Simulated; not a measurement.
# KCo2As2: the cell at several levels of theory

Aim: relax KCo2As2, database structure with PBE and r2SCAN and see how far the functionals disagree on the cell.

The runs shown are made with an electronic-structure code. PAW datasets, plane waves, zero pressure. (Simulation; spin polarisation is off.)

1 further run of the same task is left out (set aside as unsound or not needed).

**Experimental background.**

From “Physical properties and electronic structure of single-crystal KCo2As2”, 2020, arxiv:2010.03447, for a powder of KCo2As2 at 295 K: lattice constant a 3.8102 ± 0.0006 Å; lattice constant c 13.563 ± 0.003 Å.

How close the calculation comes is told below.

**1. The system as given**

It is tetragonal, I4/mmm (No. 139); conventional cell a = 3.740 Å, c = 13.640 Å, 19.08 Å³ an atom. K has 8 As at 3.37 Å and 4 K at 3.74 Å; Co has 4 As at 2.29 Å; As has 4 Co at 2.29 Å and 4 K at 3.37 Å.

Structure file:

```cif
data_structure
_symmetry_space_group_name_H-M 'P 1'
_symmetry_Int_Tables_number 1
_cell_length_a 7.3147
_cell_length_b 7.3147
_cell_length_c 7.3147
_cell_angle_alpha 150.376
_cell_angle_beta 150.376
_cell_angle_gamma 42.389
_cell_volume 95.39
loop_
_atom_site_label
_atom_site_type_symbol
_atom_site_fract_x
_atom_site_fract_y
_atom_site_fract_z
_atom_site_occupancy
K1 K 0.00000 0.00000 0.00000 1
Co1 Co 0.75000 0.25000 0.50000 1
Co2 Co 0.25000 0.75000 0.50000 1
As1 As 0.34655 0.34655 0.00000 1
As2 As 0.65345 0.65345 0.00000 1
```

**2. Relaxation with PBE**

Input file input.yaml:

```yaml
crystal:
  lattice:
    - [-1.8699690938, 1.8699690938, 6.8199068568]
    - [1.8699690938, -1.8699690938, 6.8199068568]
    - [1.8699690938, 1.8699690938, -6.8199068568]
  atoms:
    - { symbol: K, position: [0.0, 0.0, 0.0] }
    - { symbol: Co, position: [0.75, 0.25, 0.5] }
    - { symbol: Co, position: [0.25, 0.75, 0.5] }
    - { symbol: As, position: [0.34654986, 0.34654986, 0.0] }
    - { symbol: As, position: [0.65345014, 0.65345014, 0.0] }
kpoints:
  mp_grid: { grid: [8, 8, 8] }
hamiltonian:
  xc: pbe
scf:
  occupations: { method: fermi_dirac, width: 0.02 }
relax:
  f_tol: 0.005
  cell: {}
```

Launch:

```sh
$ dft run input.yaml --threads 4 --pin off --max-ram 9216MiB --backend cpu --events-out ev --progress --plain --runs-dir out
```

Standard output:

```text
Warning: RAYON_NUM_THREADS=4 ignored (pool sized by the plan → 4); use --threads N
basis.fft_grid_basis auto: the FFT boxes are laid along the combinations [[1, 0, 1], [0, 1, 1], [0, 0, 1]] of the cell's own vectors, 3.740, 3.740 and 7.315 Å long. The dense box has 25×25×50 points. Along the cell's own vectors, as sized, it would have 50×50×50, 4.00 times as many. Of the 16 symmetry operations that the crystal satisfies within crystal.symmetry.tolerance (time reversal apart; of a slab, those that keep its plane) the dense box along the cell's own vectors carries 16, and the one as laid loses 12 of those. basis.fft_grid_basis: typed keeps the cell's own vectors: state it where this run's energies or levels are differenced outside the engine with another run's, or held beside a run that keeps those vectors.
Engine: dft, x86_64-unknown-linux-gnu
Pseudopotentials: kind: paw
Pseudopotential: K, paw, valence charge 9, recommended cutoff 420 eV (normal), K.paw
Pseudopotential: Co, paw, valence charge 17, recommended cutoff 420 eV (normal), Co.paw
Pseudopotential: As, paw, valence charge 15, recommended cutoff 420 eV (normal), As.paw
Functional definition: PBE
  parameter kappa = 0.804
  parameter beta = 0.06672455060314922
  exchange = pbe_x(kappa = kappa, mu = beta*pi^2/3)
  correlation = pbe_c(beta = beta)
Crystal: 5 atoms, lattice volume = 95.391 Å³
Basis set: ecut = 420 eV, 1875 PW (Γ), FFT grids on a1+a3, a2+a3, a3, exchange–correlation on 50×50×100 points (8 copies of the dense FFT grid, shifted against one another)
Bands: 44, of which v1, the nominal top of the filled ones, is band 37 counted from 1 (36 counted from 0)
Symmetry: 16 space group operations
Space group: I4/mmm (ITA 139), of the structure as read, at distance tolerance 4.6e-5 Å
k-points: 59 of 512
Non-local potential: K, projectors of the file, l = 0: 3, l = 1: 2, l = 2: 2
Non-local potential: Co, projectors of the file, l = 0: 3, l = 1: 2, l = 2: 3, l = 3: 1
Non-local potential: As, projectors of the file, l = 0: 2, l = 1: 2, l = 2: 3, l = 3: 1
PAW form: soft (Blöchl's): semilocal exchange-correlation on the pseudo side does not see the compensation charge
PAW one-centre angular grid: K, 110 points (default); XC on 64 Gauss nodes
PAW one-centre angular grid: Co, 590 points (default); XC on 64 Gauss nodes
PAW one-centre angular grid: As, 590 points (default); XC on 64 Gauss nodes
Initial density: superposition of atomic densities (neutral atoms: chi_scale 0, normalization atom), corrected by the library's trained network
Initial wavefunctions: pseudopotential atomic-orbital guess
Functional: x = pbe(κ = 0.804, μ = 0.2195149727645171), c = pbe(β = 0.06672455060314922)
SCF iter   1: F=—  HF=-21504.328069 eV  |F-HF|=—  |Δ(HF+E_count)|=         —  Δρ=3.47e-3  dr2=6.56e-3  ethr=1.77e-3  ⟨swp⟩=7.2  Hψ=10020  notcnv=0
preconditioner: auto → LDOS  [metal: Δε(μ)=0.022 eV  Ē_g=8.811 eV  σ=0.020 eV  W_gap=0.25  n_scr=32 (ndim 8)  ℏωp=22.5 eV  f_vac=0.063  D(μ)=2.51/eV (n_scr^D=20)  β→1.0]
SCF iter   2: F=—  HF=-21504.329246 eV  |F-HF|=—  |Δ(HF+E_count)|=   1.18e-3  Δρ=3.81e-3  dr2=8.06e-3  ethr=8.99e-6  ⟨swp⟩=2.0  Hψ=5240  notcnv=0  defer=109
SCF iter   3: F=—  HF=-21504.328557 eV  |F-HF|=—  |Δ(HF+E_count)|=   6.89e-4  Δρ=2.25e-3  dr2=2.81e-3  ethr=8.99e-6  ⟨swp⟩=2.0  Hψ=4867  notcnv=0  defer=109
SCF iter   4: F=—  HF=-21504.328140 eV  |F-HF|=—  |Δ(HF+E_count)|=   4.17e-4  Δρ=6.64e-4  dr2=2.38e-4  ethr=3.85e-6  ⟨swp⟩=2.0  Hψ=3259  notcnv=0  defer=109
SCF iter   5: F=—  HF=-21504.328100 eV  |F-HF|=—  |Δ(HF+E_count)|=   3.99e-5  Δρ=1.05e-4  dr2=6.18e-6  ethr=3.26e-7  ⟨swp⟩=2.0  Hψ=3127  notcnv=0  defer=109
SCF iter   6: F=—  HF=-21504.328076 eV  |F-HF|=—  |Δ(HF+E_count)|=   2.34e-5  Δρ=7.82e-6  dr2=4.84e-8  ethr=1.37e-10  ⟨swp⟩=3.0  Hψ=11352  notcnv=0
SCF iter   7: F=-21504.328077 eV  HF=-21504.328077 eV  |F-HF|=1.36e-9  |Δ(HF+E_count)|=   2.51e-8  Δρ=1.48e-6  dr2=1.98e-9  ethr=6.64e-11  ⟨swp⟩=2.2  Hψ=8589  notcnv=0
SCF 1 converged in 7 iterations: F = -21504.328077 eV  dr2 = 1.98e-9
relax step   1: F+E_penalty+E_count = -21504.32807650 eV  Δ(F+E_penalty+E_count) = +0.000e0 eV  max|allowed force component| = 4.270e-1 eV/Å  Δτ_max = 0.0000 Å  P = +2.900 GPa  Ω = 95.391 Å³  (7 SCF iters, dr2 threshold 1.00e-7 eV, accepted)
Crystal: 5 atoms, lattice volume = 97.244 Å³
Basis set: ecut = 420 eV, 1899 PW (Γ), FFT grids on a1+a3, a2+a3, a3, exchange–correlation on 50×50×100 points (8 copies of the dense FFT grid, shifted against one another)
Initial density: handed on by an earlier stage of this run
Initial wavefunctions: those handed on with the density
iter 1 solved again at ethr=1.89e-6 eV; its pass at ethr=3.10e-3 eV (dr2=1.38e-3 eV) is discarded
SCF iter   1: F=—  HF=-21504.350645 eV  |F-HF|=—  |Δ(HF+E_count)|=         —  Δρ=8.85e-4  dr2=1.33e-3  ethr=1.89e-6  ⟨swp⟩=2.2  Hψ=12224  notcnv=0
preconditioner: auto → LDOS  [metal: Δε(μ)=0.028 eV  Ē_g=8.728 eV  σ=0.020 eV  W_gap=0.31  n_scr=32 (ndim 8)  ℏωp=22.3 eV  f_vac=0.067  D(μ)=2.67/eV (n_scr^D=20)  β→1.0]
SCF iter   2: F=—  HF=-21504.350595 eV  |F-HF|=—  |Δ(HF+E_count)|=   5.01e-5  Δρ=1.60e-3  dr2=1.47e-3  ethr=1.83e-6  ⟨swp⟩=2.0  Hψ=5184  notcnv=0
SCF iter   3: F=—  HF=-21504.350397 eV  |F-HF|=—  |Δ(HF+E_count)|=   1.98e-4  Δρ=5.49e-4  dr2=1.59e-4  ethr=1.83e-6  ⟨swp⟩=2.0  Hψ=3636  notcnv=0
SCF iter   4: F=—  HF=-21504.350339 eV  |F-HF|=—  |Δ(HF+E_count)|=   5.84e-5  Δρ=1.10e-4  dr2=2.10e-5  ethr=2.18e-7  ⟨swp⟩=2.0  Hψ=4546  notcnv=0
SCF iter   5: F=—  HF=-21504.350338 eV  |F-HF|=—  |Δ(HF+E_count)|=   7.05e-7  Δρ=8.05e-5  dr2=5.58e-6  ethr=2.87e-8  ⟨swp⟩=1.8  Hψ=2747  notcnv=0
SCF iter   6: F=-21504.350337 eV  HF=-21504.350337 eV  |F-HF|=3.04e-9  |Δ(HF+E_count)|=   3.52e-7  Δρ=5.80e-6  dr2=1.63e-8  ethr=6.85e-10  ⟨swp⟩=3.4  Hψ=9791  notcnv=0
SCF 2 converged in 6 iterations: F = -21504.350337 eV  dr2 = 1.63e-8
relax step   2: F+E_penalty+E_count = -21504.35033748 eV  Δ(F+E_penalty+E_count) = -2.226e-2 eV  max|allowed force component| = 1.825e-1 eV/Å  Δτ_max = 0.0003 Å  P = +1.085 GPa  Ω = 97.244 Å³  energy of the carried Pulay correction = -5.537e-4 eV  (6 SCF iters, dr2 threshold 5.00e-7 eV, accepted)
Crystal: 5 atoms, lattice volume = 98.206 Å³
iter 1 solved again at ethr=4.10e-7 eV; its pass at ethr=3.10e-3 eV (dr2=3.00e-4 eV) is discarded
SCF iter   1: F=—  HF=-21504.354239 eV  |F-HF|=—  |Δ(HF+E_count)|=         —  Δρ=5.50e-4  dr2=3.03e-4  ethr=4.10e-7  ⟨swp⟩=2.9  Hψ=12604  notcnv=0
preconditioner: auto → LDOS  [metal: Δε(μ)=0.027 eV  Ē_g=8.679 eV  σ=0.020 eV  W_gap=0.31  n_scr=32 (ndim 8)  ℏωp=22.2 eV  f_vac=0.069  D(μ)=2.79/eV (n_scr^D=20)  β→1.0]
SCF iter   2: F=—  HF=-21504.354201 eV  |F-HF|=—  |Δ(HF+E_count)|=   3.76e-5  Δρ=7.04e-4  dr2=2.75e-4  ethr=4.10e-7  ⟨swp⟩=2.0  Hψ=4756  notcnv=0
SCF iter   3: F=—  HF=-21504.354175 eV  |F-HF|=—  |Δ(HF+E_count)|=   2.62e-5  Δρ=3.01e-4  dr2=5.04e-5  ethr=3.77e-7  ⟨swp⟩=2.0  Hψ=3476  notcnv=0
SCF iter   4: F=—  HF=-21504.354166 eV  |F-HF|=—  |Δ(HF+E_count)|=   8.93e-6  Δρ=8.90e-5  dr2=8.35e-6  ethr=6.90e-8  ⟨swp⟩=2.1  Hψ=3752  notcnv=0
SCF iter   5: F=—  HF=-21504.354165 eV  |F-HF|=—  |Δ(HF+E_count)|=   3.45e-7  Δρ=6.51e-5  dr2=3.70e-6  ethr=1.14e-8  ⟨swp⟩=1.0  Hψ=2596  notcnv=0
SCF iter   6: F=-21504.354165 eV  HF=-21504.354165 eV  |F-HF|=7.21e-8  |Δ(HF+E_count)|=   3.08e-7  Δρ=9.87e-6  dr2=7.42e-8  ethr=6.85e-10  ⟨swp⟩=3.1  Hψ=9611  notcnv=0
SCF 3 converged in 6 iterations: F = -21504.354165 eV  dr2 = 7.42e-8
relax step   3: F+E_penalty+E_count = -21504.35416509 eV  Δ(F+E_penalty+E_count) = -3.828e-3 eV  max|allowed force component| = 4.052e-3 eV/Å  Δτ_max = 0.0038 Å  P = +0.054 GPa  Ω = 98.206 Å³  energy of the carried Pulay correction = -8.367e-4 eV  (6 SCF iters, dr2 threshold 5.00e-7 eV, accepted)
Crystal: 5 atoms, lattice volume = 98.292 Å³
iter 1 solved again at ethr=8.23e-9 eV; its pass at ethr=3.10e-3 eV (dr2=6.01e-6 eV) is discarded
SCF iter   1: F=—  HF=-21504.354180 eV  |F-HF|=—  |Δ(HF+E_count)|=         —  Δρ=5.92e-5  dr2=6.14e-6  ethr=8.23e-9  ⟨swp⟩=2.5  Hψ=11342  notcnv=0
preconditioner: auto → LDOS  [metal: Δε(μ)=0.026 eV  Ē_g=8.678 eV  σ=0.020 eV  W_gap=0.31  n_scr=32 (ndim 8)  ℏωp=22.2 eV  f_vac=0.069  D(μ)=2.79/eV (n_scr^D=20)  β→1.0]
SCF iter   2: F=—  HF=-21504.354153 eV  |F-HF|=—  |Δ(HF+E_count)|=   2.70e-5  Δρ=5.07e-5  dr2=1.70e-6  ethr=8.23e-9  ⟨swp⟩=2.2  Hψ=3794  notcnv=0
SCF iter   3: F=—  HF=-21504.354153 eV  |F-HF|=—  |Δ(HF+E_count)|=   1.76e-7  Δρ=4.45e-5  dr2=1.10e-6  ethr=2.33e-9  ⟨swp⟩=2.0  Hψ=4640  notcnv=0
SCF iter   4: F=—  HF=-21504.354153 eV  |F-HF|=—  |Δ(HF+E_count)|=   1.87e-7  Δρ=2.97e-6  dr2=1.42e-8  ethr=1.51e-9  ⟨swp⟩=2.0  Hψ=3303  notcnv=0
SCF iter   5: F=-21504.354153 eV  HF=-21504.354153 eV  |F-HF|=4.66e-9  |Δ(HF+E_count)|=   2.46e-9  Δρ=2.55e-6  dr2=6.11e-9  ethr=1.03e-11  ⟨swp⟩=4.0  Hψ=9299  notcnv=0
SCF 4 converged in 5 iterations: F = -21504.354153 eV  dr2 = 6.11e-9
relax step   4: F+E_penalty+E_count = -21504.35415253 eV  Δ(F+E_penalty+E_count) = +1.256e-5 eV  max|allowed force component| = 5.247e-4 eV/Å  Δτ_max = 0.0005 Å  P = +0.001 GPa  Ω = 98.292 Å³  energy of the carried Pulay correction = -8.620e-4 eV  (5 SCF iters, dr2 threshold 7.52e-9 eV, accepted)
Basis set: ecut = 420 eV, 1899 PW (Γ), FFT grids on a1+a3, a2+a3, a3, exchange–correlation on 54×54×100 points (8 copies of the dense FFT grid, shifted against one another)
Initial wavefunctions: pseudopotential atomic-orbital guess (no wavefunctions were taken with the density)
iter 1 solved again at ethr=9.00e-8 eV; its pass at ethr=3.10e-3 eV (dr2=6.57e-5 eV) is discarded
SCF iter   1: F=—  HF=-21504.352833 eV  |F-HF|=—  |Δ(HF+E_count)|=         —  Δρ=3.97e-4  dr2=4.95e-6  ethr=9.00e-8  ⟨swp⟩=3.0  Hψ=16803  notcnv=0
preconditioner: auto → LDOS  [metal: Δε(μ)=0.027 eV  Ē_g=8.679 eV  σ=0.020 eV  W_gap=0.31  n_scr=32 (ndim 8)  ℏωp=22.2 eV  f_vac=0.067  D(μ)=2.79/eV (n_scr^D=20)  β→1.0]
SCF iter   2: F=—  HF=-21504.355142 eV  |F-HF|=—  |Δ(HF+E_count)|=   2.31e-3  Δρ=3.27e-4  dr2=9.61e-5  ethr=6.78e-9  ⟨swp⟩=2.0  Hψ=4770  notcnv=0
SCF iter   3: F=—  HF=-21504.355135 eV  |F-HF|=—  |Δ(HF+E_count)|=   6.64e-6  Δρ=1.00e-4  dr2=7.39e-6  ethr=6.78e-9  ⟨swp⟩=2.0  Hψ=4770  notcnv=0
SCF iter   4: F=—  HF=-21504.355135 eV  |F-HF|=—  |Δ(HF+E_count)|=   5.74e-7  Δρ=1.59e-4  dr2=1.73e-5  ethr=6.78e-9  ⟨swp⟩=2.0  Hψ=4770  notcnv=0  recentre
SCF iter   5: F=—  HF=-21504.355133 eV  |F-HF|=—  |Δ(HF+E_count)|=   1.40e-6  Δρ=6.96e-6  dr2=6.40e-8  ethr=6.78e-9  ⟨swp⟩=2.0  Hψ=3322  notcnv=0
SCF iter   6: F=—  HF=-21504.355134 eV  |F-HF|=—  |Δ(HF+E_count)|=   6.22e-8  Δρ=1.98e-6  dr2=2.44e-9  ethr=8.76e-11  ⟨swp⟩=2.0  Hψ=4369  notcnv=0
SCF iter   7: F=—  HF=-21504.355134 eV  |F-HF|=—  |Δ(HF+E_count)|=   1.26e-8  Δρ=5.45e-7  dr2=2.07e-10  ethr=3.34e-12  ⟨swp⟩=2.0  Hψ=4245  notcnv=0
SCF iter   8: F=-21504.355134 eV  HF=-21504.355134 eV  |F-HF|=1.09e-11  |Δ(HF+E_count)|=  9.68e-10  Δρ=2.10e-7  dr2=3.35e-11  ethr=1.00e-12  ⟨swp⟩=4.1  Hψ=9235  notcnv=0
SCF 5 converged in 8 iterations: F = -21504.355134 eV  dr2 = 3.35e-11
relax step   5: F+E_penalty+E_count = -21504.35513353 eV  Δ(F+E_penalty+E_count) = -9.810e-4 eV  max|allowed force component| = 2.724e-4 eV/Å  Δτ_max = 0.0000 Å  P = +0.018 GPa  Ω = 98.292 Å³  stress off target by 2.36e-2 GPa  SCF on the basis re-selected at this cell (its energy is not comparable with the rows above)  (8 SCF iters)
basis re-selected at this cell: Δ(F+E_penalty+E_count) = -9.810e-4 eV, ΔP = +0.017 GPa vs the last step (what re-selecting the basis moved, of the pressure what is left beyond the Pulay correction that the steps carried, after the strain that the cell walked since its last selection, with what the two solves' SCF thresholds leave and, on support functions, any second-order correction that the steps lacked; it is no measure of the basis error at this ecutwfc). The dense FFT grid was sized anew with the basis: this SCF ran on 27×27×50 points, the steps before it on 25×25×50, so part of this shift can come from that change (see relax.cell in the input reference). This SCF's stress stands 2.36e-2 GPa from its target on what of the cell is left free (relax.cell.stress_tol is 5.00e-2 GPa) and its largest allowed force component is 2.72e-4 eV/Å (relax.f_tol is 5.00e-3 eV/Å): within both
SCF converged after 8 iterations
Free energy (F): -21504.355134 eV
Harris-Foulkes:  -21504.355134 eV  (|F-HF|=1.09e-11)
Internal energy: -21504.351385 eV  (E = F + TS)
E sigma→0 (E₀):  -21504.353259 eV
Entropy (-TS):   -0.003749 eV (-0.750 meV/atom)
Fermi energy:    10.538350 eV
--- Per-component energies (eV) ---
  E_band       = -1283.253880
  E_kinetic    = 1372.955708
  E_local      = -15197.870649  (includes V_loc(G=0)·N_el)
  E_nonlocal   = -413.334311
  E_hartree    = 7120.973765
  E_xc         = -612.516543
  E_vxc        = -735.103764  (∫ρ·V_xc dr)
  E_paw        = -7487.903483  (= ΣΔE_a)
  E_vpaw       = -551.849377  (= ΣTr[D̂ρ^β])
  E_aug_tail   = 0.000186  (compensation charges beyond the density's cutoff)
  E_ewald      = -6286.656058
  E_smearing   = -0.003749  (= −TS)
  E_closure    = 0.000000  (closes the sum)
  Σ components = -21504.355134   (vs F -21504.355134, Δ=0.00e0)
--- Forces (eV/Å), atoms counted from 1 ---
  atom   1  K      0.00000000     0.00000000     0.00000000
  atom   2  Co     0.00000000     0.00000000     0.00000000
  atom   3  Co     0.00000000     0.00000000     0.00000000
  atom   4  As    -0.00000000     0.00000000     0.00027243
  atom   5  As    -0.00000000     0.00000000    -0.00027243
  max |Σ_I F_I| component: 2.17e-19 eV/Å
--- Stress (GPa, compression-positive) ---
        0.014707      -0.000000       0.000000
       -0.000000       0.014707       0.000000
        0.000000      -0.000000       0.023622
  P = ⅓ Tr σ = 0.0177 GPa (0.177 kbar)
--- Relaxed structure (4 steps of the walk, 4 accepted, 1 SCFs on fresh bases) ---
  F+E_penalty+E_count = -21504.35513353 eV   max|allowed force component| = 2.724e-4 eV/Å   (the final SCF, on the basis selected at the relaxed cell)
  cell:  # Å, volume = 98.2920 Å³
    - [-1.889923276760541, 1.889923276760541, 6.879707779641713]
    - [1.889923276760541, -1.889923276760541, 6.879707779641713]
    - [1.889923276760541, 1.889923276760541, -6.879707779641713]
  atoms:
    - { symbol: K, position: [-9.538565806696893e-21, -9.53856580669689e-21, -5.3910193414833736e-36] }
    - { symbol: Co, position: [0.75, 0.25, 0.5] }
    - { symbol: Co, position: [0.25, 0.75, 0.5] }
    - { symbol: As, position: [0.3467664296470424, 0.3467664296470424, 1.8936733659751302e-35] }
    - { symbol: As, position: [0.6532335703529576, 0.6532335703529576, 3.833160638973596e-35] }
```

Wall time 10 s (4 threads of AMD EPYC 9B14 (Zen 4), shared host); peak memory 0.65 GiB.

The path of the relaxation:

| step | energy change (meV/atom) | largest force (eV/Å) | pressure (GPa) | volume (Å³/atom) |
| --- | --- | --- | --- | --- |
| 1 | 0.0 | 0.4270 | 2.90 | 19.078 |
| 2 | -4.5 | 0.1825 | 1.09 | 19.449 |
| 3 | -5.2 | 0.0041 | 0.05 | 19.641 |
| 4 | -5.2 | 0.0005 | 0.00 | 19.658 |
| 5 | -5.4 | 0.0003 | 0.02 | 19.658 |

Step 5 solves the same cell on a plane-wave basis chosen anew, so the energy can jump there without a move.

The table lists every geometry solved, with passes on a fresh basis, whose energies don't compare exactly with the rows above.

|  | before | after | change |
| --- | --- | --- | --- |
| a (Å) | 3.740 | 3.780 | +1.07 % |
| c (Å) | 13.640 | 13.759 | +0.88 % |
| volume (Å³/atom) | 19.078 | 19.658 | +3.04 % |
| shortest distance (Å) | 2.287 | 2.312 | +1.08 % |
| space group | I4/mmm | I4/mmm | same |

[end of part 1 of 2]
